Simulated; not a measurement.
**WNH (triplet): one geometry, many settings at a displaced geometry (v1)**

What do other methods and options give for WNH (triplet) at this geometry, and how long do they take?

Program: an electronic-structure code, Gaussian basis. Level of theory: the settings change from run to run. These are calculated values, not measurements.

22 further runs of the same task are left out: 1 for a known fault of the program, 8 that didn't finish, 13 set aside as unsound or not needed. Runs told in other sessions of the task aren't counted.

## (1) The geometry

The geometry is a PBE0/def2-TZVP stationary point (not a proven minimum) with its atoms shifted at random (size 0.040 Å). No spin-orbit coupling is included. Elements past krypton take def2 core potentials.

3 atoms, charge 0, spin multiplicity 3.

Atoms are counted from 1 here; the program's logs count them from 0.

Bond lengths: W1–N2 1.681 Å, N2–H3 0.968 Å. Angles: W1–N2–H3 175.0°.

## (2) HF (ROHF)/def2-SVP

Contents of in.yaml:

```yaml
crystal:
  periodic: [false, false, false]
  atoms:
    - {symbol: W, position_ang: [-0.015433, -0.009008, -1.442660]}
    - {symbol: N, position_ang: [-0.016266, -0.025151, 0.238587]}
    - {symbol: H, position_ang: [0.031698, 0.034159, 1.204073]}
basis:
  gaussian: {orbitals: def2-SVP}
magnetization: {spin_polarized: false, initial_magnetization: 2}
hamiltonian: {xc: hf}
scf: {lower_state_search: off}
output: {orbitals: {seedname: orbitals}}
```

On the command line:

```sh
$ dft run in.yaml --threads 1 --pin off --events-out ev --progress --plain --max-ram 2393MiB
```

Standard output:

```text
Functional definition: HF
  name "HF"
  cite "Fock, Z. Phys. 61, 126 (1930) doi:10.1007/BF01340294"
  parent pbe
  exchange = exact_x
  correlation = 0
these checks for a lower state are left out or cut short: stability, starts, cluster_reference, orbital_swaps, neighbouring_geometries, increment
512 factors; integrals over basis functions are off by at most 9.5e-4 eV
mean field evaluation 1: about -3296.2599 eV, gradient 4.0e1 eV
mean field evaluation 2: about -3296.2663 eV, gradient 4.0e1 eV
mean field evaluation 4: about -3299.8915 eV, gradient 3.0e0 eV
mean field evaluation 8: about -3299.9389 eV, gradient 8.5e-2 eV
mean field -3299.93902520 eV, -121.2705223972 hartree, gradient 3.1e-6 eV, S^2 2.000000; 0 other end points of the search recorded, 0 dependent functions left out
reference -3299.93902520 eV, -121.2705223972 hartree; 12, 10 occupied and 39, 41 virtual orbitals, 512 factors
Total energy: -3299.93902520 eV, -121.2705223972 hartree
Checks for a lower state left out: stability, starts, cluster_reference, orbital_swaps, neighbouring_geometries, increment
```

Run time: 0.36 s. Hardware: 1 thread of Arm Neoverse V1, shared host.

## (3) BCCD(T) on ROHF/def2-SVP

Edit in.yaml of step 2 so:

```diff
@@ -9,4 +9,3 @@
 magnetization: {spin_polarized: false, initial_magnetization: 2}
-hamiltonian: {xc: hf}
-scf: {lower_state_search: off}
-output: {orbitals: {seedname: orbitals}}
+correlation: {method: bccd_t, electrons: outside_noble_gas}
+output: {forces: true}
```

Same command.

Standard output:

```text
Functional definition: HF
  name "HF"
  cite "Fock, Z. Phys. 61, 126 (1930) doi:10.1007/BF01340294"
  parent pbe
  exchange = exact_x
  correlation = 0
512 factors; integrals over basis functions are off by at most 9.5e-4 eV
mean field evaluation 1: about -3296.2599 eV, gradient 4.0e1 eV
mean field evaluation 2: about -3296.2663 eV, gradient 4.0e1 eV
mean field evaluation 4: about -3299.8915 eV, gradient 3.0e0 eV
mean field evaluation 8: about -3299.9389 eV, gradient 8.5e-2 eV
mean field evaluation 16: about -3297.9548 eV, gradient 3.8e-1 eV
mean field evaluation 32: about -3299.9351 eV, gradient 3.4e-1 eV
mean field evaluation 64: about -3298.5931 eV, gradient 1.1e0 eV
mean field evaluation 96: about -3298.6682 eV, gradient 3.3e-1 eV
mean field evaluation 128: about -3299.7008 eV, gradient 6.1e0 eV
mean field evaluation 160: about -3298.4692 eV, gradient 3.6e-2 eV
mean field evaluation 192: about -3298.4084 eV, gradient 1.1e-1 eV
mean field evaluation 224: about -3298.4252 eV, gradient 1.0e-3 eV
mean field evaluation 256: about -3294.3513 eV, gradient 1.1e1 eV
mean field evaluation 288: about -3297.9205 eV, gradient 3.8e0 eV
mean field evaluation 320: about -3297.8025 eV, gradient 1.1e-1 eV
mean field evaluation 352: about -3298.0614 eV, gradient 8.6e-1 eV
mean field evaluation 384: about -3297.7126 eV, gradient 3.1e-1 eV
mean field evaluation 416: about -3297.6880 eV, gradient 1.6e-4 eV
mean field evaluation 448: about -3294.7188 eV, gradient 2.4e0 eV
mean field evaluation 480: about -3298.4284 eV, gradient 2.9e-1 eV
mean field evaluation 512: about -3298.4692 eV, gradient 4.4e-3 eV
mean field evaluation 544: about -3298.6707 eV, gradient 4.8e-3 eV
mean field evaluation 576: about -3295.6231 eV, gradient 2.9e-2 eV
mean field evaluation 608: about -3295.6070 eV, gradient 1.9e0 eV
mean field evaluation 640: about -3295.3944 eV, gradient 7.8e0 eV
mean field evaluation 672: about -3295.4168 eV, gradient 3.3e-3 eV
mean field evaluation 704: about -3295.0603 eV, gradient 2.3e-2 eV
mean field evaluation 736: about -3294.8827 eV, gradient 5.4e0 eV
mean field evaluation 768: about -3298.2552 eV, gradient 6.6e-1 eV
mean field evaluation 800: about -3297.6782 eV, gradient 1.4e0 eV
mean field evaluation 832: about -3297.7149 eV, gradient 3.9e-4 eV
mean field -3299.93902520 eV, -121.2705223972 hartree, gradient 3.1e-6 eV, S^2 2.000000; 22 other end points of the search recorded, 0 dependent functions left out
mean field evaluation 864: about -3300.6058 eV, gradient 1.8e-4 eV
mean field evaluation 896: about -3300.6049 eV, gradient 1.5e-1 eV
determinant -3299.93902520 eV, -121.2705223972 hartree, with singles and doubles -3308.83508039 eV, -121.5974463955 hartree
determinant -3298.67071782 eV, -121.2239129605 hartree, with singles and doubles -3307.19173205 eV, -121.5370544578 hartree
determinant -3298.48461134 eV, -121.2170736737 hartree, with singles and doubles -3307.06195935 eV, -121.5322853990 hartree
determinant -3298.46920992 eV, -121.2165076819 hartree, with singles and doubles -3307.04488757 eV, -121.5316580226 hartree
determinant -3298.42523384 eV, -121.2148915905 hartree, with singles and doubles -3307.05122343 eV, -121.5318908611 hartree
determinant -3298.40872383 eV, -121.2142848590 hartree, with singles and doubles -3307.03419863 eV, -121.5312652114 hartree
determinant -3297.94288398 eV, -121.1971655603 hartree, with singles and doubles -3306.54178957 eV, -121.5131695121 hartree
determinant -3297.80924674 eV, -121.1922544822 hartree, with singles and doubles -3305.96413505 eV, -121.4919411000 hartree
determinant -3297.79218583 eV, -121.1916275053 hartree, with singles and doubles -3305.94710208 eV, -121.4913151501 hartree
determinant -3297.71492353 eV, -121.1887881681 hartree, with singles and doubles -3305.97712965 eV, -121.4924186427 hartree
determinant -3297.68798829 eV, -121.1877983165 hartree, with singles and doubles -3305.89571516 eV, -121.4894267154 hartree
unrestricted determinant -3300.60581218 eV, -121.2950263666 hartree, S^2 2.7304
5 core orbitals not correlated: weight in the atoms' cores, before any rotation towards them, 0.987 or more for the frozen orbitals, at most 0.007 for the correlated occupied ones
reference -3299.93902520 eV, -121.2705223972 hartree; 7, 5 occupied and 39, 41 virtual orbitals, 512 factors
second order -8.81213629 eV of doubles, -0.06446367 eV of singles
cycle   1  -8.79065922 eV  change    1.1e-1 eV  update   4.3e-2
cycle   2  -8.83259646 eV  change   -4.2e-2 eV  update   2.2e-2
cycle   3  -8.85298559 eV  change   -2.0e-2 eV  update   8.1e-3
cycle   4  -8.83683149 eV  change    1.6e-2 eV  update   5.1e-3
cycle   5  -8.84124915 eV  change   -4.4e-3 eV  update   3.0e-3
cycle   6  -8.84026519 eV  change    9.8e-4 eV  update   1.3e-3
cycle   7  -8.84002800 eV  change    2.4e-4 eV  update   5.1e-4
cycle   8  -8.84016425 eV  change   -1.4e-4 eV  update   2.9e-4
cycle   9  -8.84000266 eV  change    1.6e-4 eV  update   2.0e-4
cycle  10  -8.83989442 eV  change    1.1e-4 eV  update   1.4e-4
cycle  11  -8.83987113 eV  change    2.3e-5 eV  update   8.5e-5
cycle  12  -8.83983293 eV  change    3.8e-5 eV  update   4.8e-5
cycle  13  -8.83983985 eV  change   -6.9e-6 eV  update   2.2e-5
cycle  14  -8.83984521 eV  change   -5.4e-6 eV  update   1.2e-5
cycle  15  -8.83984134 eV  change    3.9e-6 eV  update   7.0e-6
cycle  16  -8.83984789 eV  change   -6.6e-6 eV  update   4.4e-6
cycle  17  -8.83984580 eV  change    2.1e-6 eV  update   3.1e-6
cycle  18  -8.83984599 eV  change   -1.9e-7 eV  update   2.2e-6
cycle  19  -8.83984663 eV  change   -6.4e-7 eV  update   1.5e-6
cycle  20  -8.83984614 eV  change    4.9e-7 eV  update   8.5e-7
cycle  21  -8.83984630 eV  change   -1.6e-7 eV  update   4.7e-7
cycle  22  -8.83984658 eV  change   -2.8e-7 eV  update   3.0e-7
perturbative correction -0.58839723 eV, -0.0216231995 hartree
the calculation of the forces begins
Total energy: -3309.36726902 eV, -121.6170039668 hartree
Atom 0 at    -0.015433    -0.009008    -1.442660 Å, force    -0.035696    -0.027765    -2.558358 eV/Å
Atom 1 at    -0.016266    -0.025151     0.238587 Å, force    -0.031939    -0.044337    -0.098773 eV/Å
Atom 2 at     0.031698     0.034159     1.204073 Å, force     0.067635     0.072103     2.657131 eV/Å
Dipole moment:     0.013426     0.017492     0.170357 e Å
```

It took 23 s on 1 thread of Arm Neoverse V1, shared host; peak memory 0.26 GiB.

From the report: correlation -9.4282 eV; largest double amplitude 0.08.

## (4) CCSD/def2-mTZVP

Contents of in.yaml:

```yaml
crystal:
  periodic: [false, false, false]
  atoms:
    - {symbol: W, position_ang: [-0.015433, -0.009008, -1.442660]}
    - {symbol: N, position_ang: [-0.016266, -0.025151, 0.238587]}
    - {symbol: H, position_ang: [0.031698, 0.034159, 1.204073]}
basis:
  gaussian: {orbitals: def2-mTZVP}
magnetization: {spin_polarized: true, initial_magnetization: 2}
hamiltonian: {xc: {name: PBE}}
correlation: {method: ccsd, electrons: outside_noble_gas}
```

Launched as before.

Standard output:

```text
Functional definition: PBE
  name "PBE"
  cite "Perdew, Burke & Ernzerhof, Phys. Rev. Lett. 77, 3865 (1996) doi:10.1103/PhysRevLett.77.3865"
  parent pbe
  parameter kappa = 0.804
  parameter beta = 0.06672455060314922
  exchange = pbe_x(kappa = kappa, mu = beta*pi^2/3)
  correlation = pbe_c(beta = beta)
600 factors; integrals over basis functions are off by at most 9.0e-4 eV
mean field evaluation 1: about -3314.7067 eV, gradient 5.9e1 eV
mean field evaluation 2: about -3314.7051 eV, gradient 5.9e1 eV
mean field evaluation 4: about -3320.4055 eV, gradient 3.7e1 eV
mean field evaluation 8: about -3328.4427 eV, gradient 8.2e-1 eV
mean field evaluation 16: about -3328.4452 eV, gradient 2.7e-4 eV
mean field evaluation 32: about -3326.7838 eV, gradient 7.2e-1 eV
mean field evaluation 64: about -3326.9941 eV, gradient 4.3e-1 eV
mean field evaluation 96: about -3326.4748 eV, gradient 5.4e0 eV
mean field evaluation 128: about -3327.0074 eV, gradient 2.9e-1 eV
mean field evaluation 160: about -3270.0560 eV, gradient 4.1e1 eV
mean field -3328.44516645 eV, -122.3181037658 hartree, gradient 1.0e-6 eV, S^2 2.069241; 12 other end points of the search recorded, 0 dependent functions left out
5 core orbitals not correlated: weight in the atoms' cores, before any rotation towards them, 0.983 or more for the frozen orbitals, at most 0.009 for the correlated occupied ones
reference -3300.67827867 eV, -121.2976894610 hartree; 7, 5 occupied and 46, 48 virtual orbitals, 600 factors
second order -8.97840185 eV of doubles, -0.66263134 eV of singles
cycle   1  -7.82222096 eV  change     1.7e0 eV  update   2.1e-1
cycle   2  -8.56762215 eV  change   -7.5e-1 eV  update   1.2e-1
cycle   3  -8.75487557 eV  change   -1.9e-1 eV  update   3.6e-2
cycle   4  -8.77914653 eV  change   -2.4e-2 eV  update   2.0e-2
cycle   5  -8.80443893 eV  change   -2.5e-2 eV  update   1.0e-2
cycle   6  -8.80101707 eV  change    3.4e-3 eV  update   5.2e-3
cycle   7  -8.80260326 eV  change   -1.6e-3 eV  update   3.5e-3
cycle   8  -8.80771529 eV  change   -5.1e-3 eV  update   2.6e-3
cycle   9  -8.80662814 eV  change    1.1e-3 eV  update   1.9e-3
cycle  10  -8.80690859 eV  change   -2.8e-4 eV  update   1.0e-3
cycle  11  -8.80782357 eV  change   -9.1e-4 eV  update   4.7e-4
cycle  12  -8.80758813 eV  change    2.4e-4 eV  update   2.0e-4
cycle  13  -8.80755795 eV  change    3.0e-5 eV  update   1.0e-4
cycle  14  -8.80770440 eV  change   -1.5e-4 eV  update   5.2e-5
cycle  15  -8.80763308 eV  change    7.1e-5 eV  update   3.7e-5
cycle  16  -8.80766080 eV  change   -2.8e-5 eV  update   2.7e-5
cycle  17  -8.80766280 eV  change   -2.0e-6 eV  update   1.8e-5
cycle  18  -8.80764643 eV  change    1.6e-5 eV  update   1.2e-5
cycle  19  -8.80765694 eV  change   -1.1e-5 eV  update   6.5e-6
WARN: the results are in doubt because among natural orbitals full CI differs from the method by -0.157 eV
Total energy: -3309.48593561 eV, -121.6213648837 hartree
In doubt: among natural orbitals full CI differs from the method by -0.157 eV
```

Run time: 16 s. Hardware: 1 thread of Arm Neoverse V1, shared host.

From the report: ⟨S²⟩ of the determinant 2.069 (pure triplet: 2.00); correlation -8.8077 eV; T1 0.037; largest double amplitude 0.13. The orbitals are Kohn-Sham ones, so correlation energy and T1 don't compare with those on Hartree-Fock orbitals. The program marks this result as in doubt; its last lines say why.

[end of part 1 of 2]
